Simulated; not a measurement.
# SiO2: lattice vibrations and screening

Aim: for SiO2, relax to small forces and stress, compute the phonons at Γ and, if it has a gap, its response to an electric field and read the electric field gradients at the nuclei.

Computed with an electronic-structure code (DFT PBE, scalar-relativistic, plane waves, PAW, unless a step's input says otherwise).

1 further run of the same task is left out (set aside as unsound or not needed).

## 1. The system as given

The structure is tetragonal, space group I4/mmm (No. 139). Conventional cell: a = 9.011 Å, b = 9.011 Å, c = 5.273 Å, α = 90.00°, β = 90.00°, γ = 90.00°. Si (site symmetry m2m) is surrounded by 4 O at 1.61 to 1.62 Å. O (site symmetry 2/m) has 2 Si at 1.61 Å in its first shell of neighbours. Around O (site symmetry m2m) lie 2 Si at 1.62 Å.

As a file:

```cif
data_structure
_symmetry_space_group_name_H-M 'P 1'
_symmetry_Int_Tables_number 1
_cell_length_a 6.8953
_cell_length_b 6.8953
_cell_length_c 6.8953
_cell_angle_alpha 98.407
_cell_angle_beta 98.407
_cell_angle_gamma 135.040
_cell_volume 214.06
loop_
_atom_site_label
_atom_site_type_symbol
_atom_site_fract_x
_atom_site_fract_y
_atom_site_fract_z
_atom_site_occupancy
Si1 Si 0.17693 0.17693 0.35386 1
Si2 Si 0.82307 0.17693 0.00000 1
Si3 Si 0.17693 0.82307 0.00000 1
Si4 Si 0.82307 0.82307 0.64614 1
O1 O 0.50000 0.50000 0.50000 1
O2 O 0.00000 0.50000 0.00000 1
O3 O 0.50000 0.00000 0.00000 1
O4 O 0.00000 0.00000 0.50000 1
O5 O 0.00000 0.20945 0.20945 1
O6 O 0.79055 0.00000 0.79055 1
O7 O 0.20945 0.00000 0.20945 1
O8 O 0.00000 0.79055 0.79055 1
```

It goes back to an entry of the Materials Project, which need not be the stable form.

This cell was relaxed beforehand with the same method: volume 17.84 Å³/atom, gap on the mesh 5.36 eV.

## 2. Relaxing to 0.001 eV/Å

Response runs need a geometry at rest under their own mesh and occupations; hence this stricter relaxation.

File input.yaml:

```yaml
crystal:
  lattice:
    - [-4.505255105, 4.505255105, 2.6365108013]
    - [4.505255105, -4.505255105, 2.6365108013]
    - [4.505255105, 4.505255105, -2.6365108013]
  atoms:
    - { symbol: Si, position: [0.176930393, 0.176930393, 0.353860786] }
    - { symbol: Si, position: [0.823069607, 0.176930393, 0.0] }
    - { symbol: Si, position: [0.176930393, 0.823069607, 0.0] }
    - { symbol: Si, position: [0.823069607, 0.823069607, 0.646139214] }
    - { symbol: O, position: [0.5, 0.5, 0.5] }
    - { symbol: O, position: [0.0, 0.5, 0.0] }
    - { symbol: O, position: [0.5, 0.0, 0.0] }
    - { symbol: O, position: [0.0, 0.0, 0.5] }
    - { symbol: O, position: [0.0, 0.2094529039, 0.2094529039] }
    - { symbol: O, position: [0.7905470961, 0.0, 0.7905470961] }
    - { symbol: O, position: [0.2094529039, 0.0, 0.2094529039] }
    - { symbol: O, position: [0.0, 0.7905470961, 0.7905470961] }
basis:
  ecutwfc: 420
kpoints:
  mp_grid: { grid: [6, 6, 6] }
hamiltonian:
  xc: pbe
scf:
  occupations: { method: fixed }
output:
  forces: true
  stress: true
  eigenvalues: true
relax:
  adjacent_minimum: "off"
  f_tol: 0.001
  max_steps: 60
  cell: { stress_tol: 0.01 }
```

Command:

```console
$ dft run input.yaml --threads 4 --pin off --max-ram 12288MiB --backend cpu --events-out ev --progress --plain --runs-dir out
```

Output:

```text
Warning: RAYON_NUM_THREADS=4 ignored (pool sized by the plan → 4); use --threads N
Engine: dft, aarch64-unknown-linux-gnu
Pseudopotentials: kind: paw
Pseudopotential: Si, paw, valence charge 4, recommended cutoff 420 eV (normal), Si.paw
Pseudopotential: O, paw, valence charge 6, recommended cutoff 420 eV (normal), O.paw
Functional definition: PBE
  parameter kappa = 0.804
  parameter beta = 0.06672455060314922
  exchange = pbe_x(kappa = kappa, mu = beta*pi^2/3)
  correlation = pbe_c(beta = beta)
Crystal: 12 atoms, lattice volume = 214.056 Å³
Basis set: ecut = 420 eV, 4173 PW (Γ), exchange–correlation on 96×96×96 points (8 copies of the dense FFT grid, shifted against one another)
Bands: 44, of which v1, the nominal top of the filled ones, is band 32 counted from 1 (31 counted from 0)
Symmetry: 16 space group operations
Space group: I4/mmm (ITA 139), of the structure as read, at distance tolerance 6.0e-5 Å
k-points: 30 of 216
Non-local potential: Si, projectors of the file, l = 0: 2, l = 1: 2, l = 2: 2
Non-local potential: O, projectors of the file, l = 0: 2, l = 1: 2, l = 2: 1
PAW form: soft (Blöchl's): semilocal exchange-correlation on the pseudo side does not see the compensation charge
PAW one-centre angular grid: Si, 110 points (default); XC on 64 Gauss nodes
PAW one-centre angular grid: O, 110 points (default); XC on 64 Gauss nodes
Initial density: superposition of atomic densities (neutral atoms: chi_scale 0, normalization atom), corrected by the library's trained network
Initial wavefunctions: pseudopotential atomic-orbital guess
Functional: x = pbe(κ = 0.804, μ = 0.2195149727645171), c = pbe(β = 0.06672455060314922)
SCF iter   1: F=—  HF=-7096.259277 eV  |F-HF|=—  |Δ(HF+E_count)|=         —  Δρ=1.60e-3  dr2=4.07e-3  ethr=1.77e-3  ⟨swp⟩=4.6  Hψ=5619  notcnv=0  defer=285
preconditioner: auto → Resta (q_TF=auto, 2.231 Å⁻¹)  ε∞=2.6  [insulator: Δε(μ)=5.321 eV  Ē_g=16.273 eV  n_scr=44 (ndim 8)  ℏωp=20.3 eV  f_vac=0.345  ε∞_Penn≈2.6]
SCF iter   2: F=—  HF=-7096.260886 eV  |F-HF|=—  |Δ(HF+E_count)|=   1.61e-3  Δρ=5.10e-4  dr2=2.47e-4  ethr=6.36e-6  ⟨swp⟩=3.1  Hψ=2398  notcnv=0  defer=299
SCF iter   3: F=—  HF=-7096.261233 eV  |F-HF|=—  |Δ(HF+E_count)|=   3.47e-4  Δρ=2.48e-4  dr2=8.72e-5  ethr=3.86e-7  ⟨swp⟩=2.2  Hψ=1937  notcnv=0  defer=299
SCF iter   4: F=—  HF=-7096.261343 eV  |F-HF|=—  |Δ(HF+E_count)|=   1.10e-4  Δρ=2.56e-5  dr2=2.39e-6  ethr=1.36e-7  ⟨swp⟩=2.1  Hψ=1972  notcnv=0  defer=299
SCF iter   5: F=—  HF=-7096.261339 eV  |F-HF|=—  |Δ(HF+E_count)|=   4.68e-6  Δρ=6.66e-6  dr2=1.40e-7  ethr=3.74e-9  ⟨swp⟩=2.0  Hψ=1684  notcnv=0  defer=299
SCF iter   6: F=-7096.261338 eV  HF=-7096.261338 eV  |F-HF|=3.32e-9  |Δ(HF+E_count)|=   2.17e-7  Δρ=2.01e-6  dr2=7.60e-9  ethr=1.56e-10  ⟨swp⟩=15.8  Hψ=8525  notcnv=0
SCF 1 converged in 6 iterations: F = -7096.261338 eV  dr2 = 7.60e-9
relax step   1: F+E_penalty+E_count = -7096.26133844 eV  Δ(F+E_penalty+E_count) = +0.000e0 eV  max|allowed force component| = 3.583e-3 eV/Å  Δτ_max = 0.0000 Å  P = -0.034 GPa  Ω = 214.056 Å³  (6 SCF iters, dr2 threshold 1.00e-7 eV, accepted)
Crystal: 12 atoms, lattice volume = 214.031 Å³
Initial density: handed on by an earlier stage of this run
Initial wavefunctions: those handed on with the density
iter 1 solved again at ethr=2.20e-9 eV; its pass at ethr=3.10e-3 eV (dr2=1.41e-6 eV) is discarded
SCF iter   1: F=—  HF=-7096.261414 eV  |F-HF|=—  |Δ(HF+E_count)|=         —  Δρ=2.40e-5  dr2=1.20e-6  ethr=2.20e-9  ⟨swp⟩=2.6  Hψ=4585  notcnv=0
preconditioner: auto → Resta (q_TF=auto, 2.231 Å⁻¹)  ε∞=2.6  [insulator: Δε(μ)=5.359 eV  Ē_g=16.277 eV  n_scr=44 (ndim 8)  ℏωp=20.3 eV  f_vac=0.344  ε∞_Penn≈2.6]
SCF iter   2: F=—  HF=-7096.261412 eV  |F-HF|=—  |Δ(HF+E_count)|=   1.20e-6  Δρ=8.58e-6  dr2=1.37e-7  ethr=1.88e-9  ⟨swp⟩=2.0  Hψ=1860  notcnv=0  defer=2
SCF iter   3: F=—  HF=-7096.261412 eV  |F-HF|=—  |Δ(HF+E_count)|=   4.63e-8  Δρ=3.66e-6  dr2=4.18e-8  ethr=2.14e-10  ⟨swp⟩=2.0  Hψ=1863  notcnv=0  defer=2
SCF iter   4: F=-7096.261412 eV  HF=-7096.261412 eV  |F-HF|=1.74e-9  |Δ(HF+E_count)|=   2.14e-8  Δρ=5.82e-7  dr2=1.18e-9  ethr=4.83e-12  ⟨swp⟩=6.3  Hψ=7463  notcnv=0
SCF 2 converged in 4 iterations: F = -7096.261412 eV  dr2 = 1.18e-9
relax step   2: F+E_penalty+E_count = -7096.26141236 eV  Δ(F+E_penalty+E_count) = -7.392e-5 eV  max|allowed force component| = 2.268e-3 eV/Å  Δτ_max = 0.0000 Å  P = -0.017 GPa  Ω = 214.031 Å³  energy of the carried Pulay correction = +6.914e-5 eV  (4 SCF iters, dr2 threshold 3.09e-9 eV, accepted)
Crystal: 12 atoms, lattice volume = 214.003 Å³
iter 1 solved again at ethr=2.50e-9 eV; its pass at ethr=3.10e-3 eV (dr2=1.60e-6 eV) is discarded
SCF iter   1: F=—  HF=-7096.261491 eV  |F-HF|=—  |Δ(HF+E_count)|=         —  Δρ=2.50e-5  dr2=1.37e-6  ethr=2.50e-9  ⟨swp⟩=2.0  Hψ=4398  notcnv=0
preconditioner: auto → Resta (q_TF=auto, 2.231 Å⁻¹)  ε∞=2.6  [insulator: Δε(μ)=5.359 eV  Ē_g=16.278 eV  n_scr=44 (ndim 8)  ℏωp=20.3 eV  f_vac=0.344  ε∞_Penn≈2.6]
SCF iter   2: F=—  HF=-7096.261490 eV  |F-HF|=—  |Δ(HF+E_count)|=   1.23e-6  Δρ=8.76e-6  dr2=1.57e-7  ethr=2.14e-9  ⟨swp⟩=2.0  Hψ=1860  notcnv=0  defer=2
SCF iter   3: F=—  HF=-7096.261490 eV  |F-HF|=—  |Δ(HF+E_count)|=   5.29e-8  Δρ=3.77e-6  dr2=4.90e-8  ethr=2.46e-10  ⟨swp⟩=2.0  Hψ=1886  notcnv=0  defer=2
SCF iter   4: F=—  HF=-7096.261490 eV  |F-HF|=—  |Δ(HF+E_count)|=   2.44e-8  Δρ=6.27e-7  dr2=1.26e-9  ethr=7.66e-11  ⟨swp⟩=3.0  Hψ=2361  notcnv=0  defer=2
SCF iter   5: F=-7096.261490 eV  HF=-7096.261490 eV  |F-HF|=1.62e-10  |Δ(HF+E_count)|=   1.36e-9  Δρ=2.91e-7  dr2=1.29e-10  ethr=1.27e-12  ⟨swp⟩=7.5  Hψ=6217  notcnv=0
SCF 3 converged in 5 iterations: F = -7096.261490 eV  dr2 = 1.29e-10
relax step   3: F+E_penalty+E_count = -7096.26148969 eV  Δ(F+E_penalty+E_count) = -7.733e-5 eV  max|allowed force component| = 7.511e-4 eV/Å  Δτ_max = 0.0001 Å  P = +0.001 GPa  Ω = 214.003 Å³  energy of the carried Pulay correction = +1.445e-4 eV  (5 SCF iters, dr2 threshold 8.11e-10 eV, accepted)
Initial wavefunctions: pseudopotential atomic-orbital guess (no wavefunctions were taken with the density)
iter 1 solved again at ethr=3.15e-8 eV; its pass at ethr=3.10e-3 eV (dr2=2.02e-5 eV) is discarded
SCF iter   1: F=—  HF=-7096.261393 eV  |F-HF|=—  |Δ(HF+E_count)|=         —  Δρ=1.31e-6  dr2=7.11e-10  ethr=3.15e-8  ⟨swp⟩=4.0  Hψ=9310  notcnv=0  defer=297
eigensolver tolerance schedule: the retry pair's looser diagonalisation over-reported the residual by 28365.07 of it (diagonalisation noise at 0.40 of the residual, at the tolerance the schedule requests for it); recorded, not acted on — ethr = c·dr2/N_el stays at c = 1.0e-1
preconditioner: auto → Resta (q_TF=auto, 2.231 Å⁻¹)  ε∞=2.6  [insulator: Δε(μ)=5.359 eV  Ē_g=16.300 eV  n_scr=44 (ndim 8)  ℏωp=20.3 eV  f_vac=0.344  ε∞_Penn≈2.6]
SCF iter   2: F=—  HF=-7096.261408 eV  |F-HF|=—  |Δ(HF+E_count)|=   1.59e-5  Δρ=6.71e-7  dr2=1.66e-10  ethr=1.11e-12  ⟨swp⟩=4.1  Hψ=3663  notcnv=0  defer=294
SCF iter   3: F=—  HF=-7096.261408 eV  |F-HF|=—  |Δ(HF+E_count)|=  2.35e-10  Δρ=3.28e-7  dr2=4.73e-11  ethr=1.00e-12  ⟨swp⟩=1.0  Hψ=1152  notcnv=0  defer=294
SCF iter   4: F=—  HF=-7096.261408 eV  |F-HF|=—  |Δ(HF+E_count)|=  8.09e-11  Δρ=9.77e-8  dr2=1.00e-11  ethr=1.00e-12  ⟨swp⟩=1.0  Hψ=1152  notcnv=0  defer=294
SCF iter   5: F=-7096.261408 eV  HF=-7096.261408 eV  |F-HF|=3.64e-12  |Δ(HF+E_count)|=  4.55e-12  Δρ=1.56e-8  dr2=3.23e-13  ethr=1.00e-12  ⟨swp⟩=17.3  Hψ=9461  notcnv=0
SCF 4 converged in 5 iterations: F = -7096.261408 eV  dr2 = 3.23e-13
relax step   4: F+E_penalty+E_count = -7096.26140848 eV  Δ(F+E_penalty+E_count) = +8.121e-5 eV  max|allowed force component| = 7.480e-4 eV/Å  Δτ_max = 0.0000 Å  P = -0.000 GPa  Ω = 214.003 Å³  stress off target by 4.48e-4 GPa  SCF on the basis re-selected at this cell (its energy is not comparable with the rows above)  (5 SCF iters)
basis re-selected at this cell: Δ(F+E_penalty+E_count) = +8.121e-5 eV, ΔP = -0.001 GPa vs the last step (what re-selecting the basis moved, of the pressure what is left beyond the Pulay correction that the steps carried, after the strain that the cell walked since its last selection, with what the two solves' SCF thresholds leave and, on support functions, any second-order correction that the steps lacked; it is no measure of the basis error at this ecutwfc). This SCF's stress stands 4.48e-4 GPa from its target on what of the cell is left free (relax.cell.stress_tol is 1.00e-2 GPa) and its largest allowed force component is 7.48e-4 eV/Å (relax.f_tol is 1.00e-3 eV/Å): within both
SCF converged after 5 iterations
Free energy (F): -7096.261408 eV
Harris-Foulkes:  -7096.261408 eV  (|F-HF|=3.64e-12)
Internal energy: -7096.261408 eV  (E = F + TS)
E sigma→0 (E₀):  -7096.261408 eV
Fermi energy:    -0.187587 eV
--- Per-component energies (eV) ---
  E_band       = -459.374882
  E_kinetic    = 1607.066065
  E_local      = -5502.569956  (includes V_loc(G=0)·N_el)
  E_nonlocal   = 479.273390
  E_hartree    = 2104.679048
  E_xc         = -814.814226
  E_vxc        = -945.495268  (∫ρ·V_xc dr)
  E_paw        = -3325.551279  (= ΣΔE_a)
  E_vpaw       = -307.028089  (= ΣTr[D̂ρ^β])
  E_aug_tail   = 0.020893  (compensation charges beyond the density's cutoff)
  E_ewald      = -1644.365343
  E_smearing   = -0.000000  (= −TS)
  E_closure    = -0.000000  (closes the sum)
  Σ components = -7096.261408   (vs F -7096.261408, Δ=0.00e0)
--- Forces (eV/Å), atoms counted from 1 ---
  atom   1  Si    -0.00032145    -0.00032145     0.00000000
  atom   2  Si    -0.00032145     0.00032145     0.00000000
  atom   3  Si     0.00032145    -0.00032145     0.00000000
  atom   4  Si     0.00032145     0.00032145     0.00000000
  atom   5  O      0.00000000     0.00000000     0.00000000
  atom   6  O      0.00000000    -0.00000000    -0.00000000
  atom   7  O      0.00000000     0.00000000    -0.00000000
  atom   8  O      0.00000000     0.00000000     0.00000000
  atom   9  O      0.00074795     0.00000000     0.00000000
  atom  10  O      0.00000000    -0.00074795     0.00000000
  atom  11  O      0.00000000     0.00074795     0.00000000
  atom  12  O     -0.00074795     0.00000000     0.00000000
  max |Σ_I F_I| component: 4.88e-19 eV/Å
--- Stress (GPa, compression-positive) ---
       -0.000448       0.000000       0.000000
        0.000000      -0.000448      -0.000000
        0.000000       0.000000       0.000058
  P = ⅓ Tr σ = -0.0003 GPa (-0.003 kbar)
--- Band table (eV; the first three rows and the last of 30) ---
  k-point 0: bands = ["-19.5312", "-18.6864", "-18.1690", "-18.1690", "-17.5767", "-17.5531", "-17.5531", "-17.5521", "-9.0970", "-9.0970", "-7.5477", "-6.0937", "-5.9013", "-5.9013", "-5.5952", "-5.5678", "-3.4299", "-2.8620", "-2.8620", "-2.7184", "-2.2322", "-2.1852", "-2.1852", "-2.0902", "-2.0902", "-1.5370", "-1.5270", "-1.5270", "-0.9991", "-0.8364", "-0.2019", "-0.1889", "5.1710", "8.0820", "8.2261", "8.4375", "8.9236", "9.2603", "9.2603", "9.9178", "9.9178", "10.0809", "10.7324", "10.8936"]
  k-point 1: bands = ["-19.4972", "-18.7918", "-18.1671", "-18.0969", "-17.5715", "-17.5547", "-17.5532", "-17.5532", "-9.1949", "-9.0885", "-7.3889", "-6.0627", "-5.9477", "-5.8922", "-5.6308", "-5.5973", "-3.4252", "-2.8238", "-2.8233", "-2.7051", "-2.2906", "-2.2614", "-2.2251", "-2.1828", "-2.0396", "-1.6326", "-1.5493", "-1.3954", "-0.8576", "-0.7877", "-0.2591", "-0.2356", "5.3394", "7.9414", "8.1829", "8.4918", "8.8156", "9.2739", "9.3821", "9.8268", "9.8654", "9.9540", "10.5707", "10.9538"]
  k-point 2: bands = ["-19.4017", "-18.9893", "-18.1632", "-17.9951", "-17.5599", "-17.5591", "-17.5533", "-17.5532", "-9.3573", "-9.0715", "-7.0724", "-6.0716", "-5.9764", "-5.8656", "-5.7264", "-5.6640", "-3.4069", "-2.7319", "-2.7212", "-2.6700", "-2.4339", "-2.3625", "-2.3437", "-2.3236", "-1.9829", "-1.7527", "-1.5961", "-1.1172", "-0.6640", "-0.6534", "-0.4463", "-0.3287", "5.8005", "7.2990", "8.2613", "8.6518", "8.7912", "9.3726", "9.5239", "9.6280", "9.6809", "10.0279", "10.0716", "10.6409"]
  k-point 29: bands = ["-19.1217", "-19.1217", "-18.7194", "-17.5735", "-17.5637", "-17.5451", "-17.5451", "-17.5428", "-10.1351", "-8.0127", "-6.6918", "-6.6918", "-6.0543", "-5.8456", "-5.8456", "-5.5222", "-3.4597", "-3.0843", "-2.7644", "-2.6339", "-2.4745", "-2.4745", "-2.3787", "-1.9404", "-1.9404", "-1.6899", "-1.5790", "-1.1625", "-1.1625", "-0.3754", "-0.1876", "-0.1876", "7.2470", "7.2470", "7.3886", "7.8369", "8.4234", "8.4234", "8.8876", "9.5466", "9.5466", "10.0888", "10.2338", "11.1250"]
--- Relaxed structure (3 steps of the walk, 3 accepted, 1 SCFs on fresh bases) ---
  F+E_penalty+E_count = -7096.26140848 eV   max|allowed force component| = 7.480e-4 eV/Å   (the final SCF, on the basis selected at the relaxed cell)
  cell:  # Å, volume = 214.0033 Å³
    - [-4.504945248105492, 4.504945248105492, 2.6362185291001063]
    - [4.504945248105492, -4.504945248105492, 2.6362185291001063]
    - [4.504945248105492, 4.504945248105492, -2.6362185291001063]
  atoms:
    - { symbol: Si, position: [0.17692242799946217, 0.17692242799946217, 0.35384485599892435] }
    - { symbol: Si, position: [0.8230775720005379, 0.17692242799946217, 0.0] }
    - { symbol: Si, position: [0.17692242799946217, 0.8230775720005379, 0.0] }
    - { symbol: Si, position: [0.8230775720005379, 0.8230775720005379, 0.6461551440010757] }
    - { symbol: O, position: [0.5, 0.5, 0.5] }
    - { symbol: O, position: [0.0, 0.5, 0.0] }
    - { symbol: O, position: [0.5, 0.0, 0.0] }
    - { symbol: O, position: [0.0, 0.0, 0.5] }
    - { symbol: O, position: [3.133499759404108e-23, 0.2094614964788139, 0.2094614964788139] }
    - { symbol: O, position: [0.7905385035211859, 9.400499278212464e-23, 0.7905385035211859] }
    - { symbol: O, position: [0.2094614964788139, 9.400499278212286e-23, 0.2094614964788139] }
    - { symbol: O, position: [3.1334997594040884e-23, 0.7905385035211859, 0.7905385035211859] }
```

Run time: 18 s. Hardware: 4 threads of Arm Neoverse V1, shared host; peak memory 0.7 GiB.

The steps of the relaxation:

```
step  energy from step 1 (eV/cell)  largest force component (eV/Å)  pressure (GPa)  volume (Å³)
   1                        0.0000                          0.0036           -0.03       214.06
   2                       -0.0001                          0.0023           -0.02       214.03
   3                       -0.0002                          0.0008            0.00       214.00
   4                       -0.0001                          0.0007            0.00       214.00
```

Step 1 is the start. Step 4 repeats the geometry before it on a plane-wave basis chosen anew for that cell, so its energy need not be comparable with the rows above.

Lengths and angles in the start's conventional setting:

|  | before | after | change |
| --- | --- | --- | --- |
| a (Å) | 9.011 | 9.010 | 0.0 % |
| b (Å) | 9.011 | 9.010 | 0.0 % |
| c (Å) | 5.273 | 5.272 | 0.0 % |
| volume (Å³/atom) | 17.84 | 17.83 | 0.0 % |
| shortest distance (Å) | 1.614 | 1.614 | 0.0 % |
| space group (0.01 Å) | I4/mmm | I4/mmm | same |

The run keeps the 16 symmetry operations of the start, so it could not have lowered the symmetry.

(Part 1 of 4 ends here.)
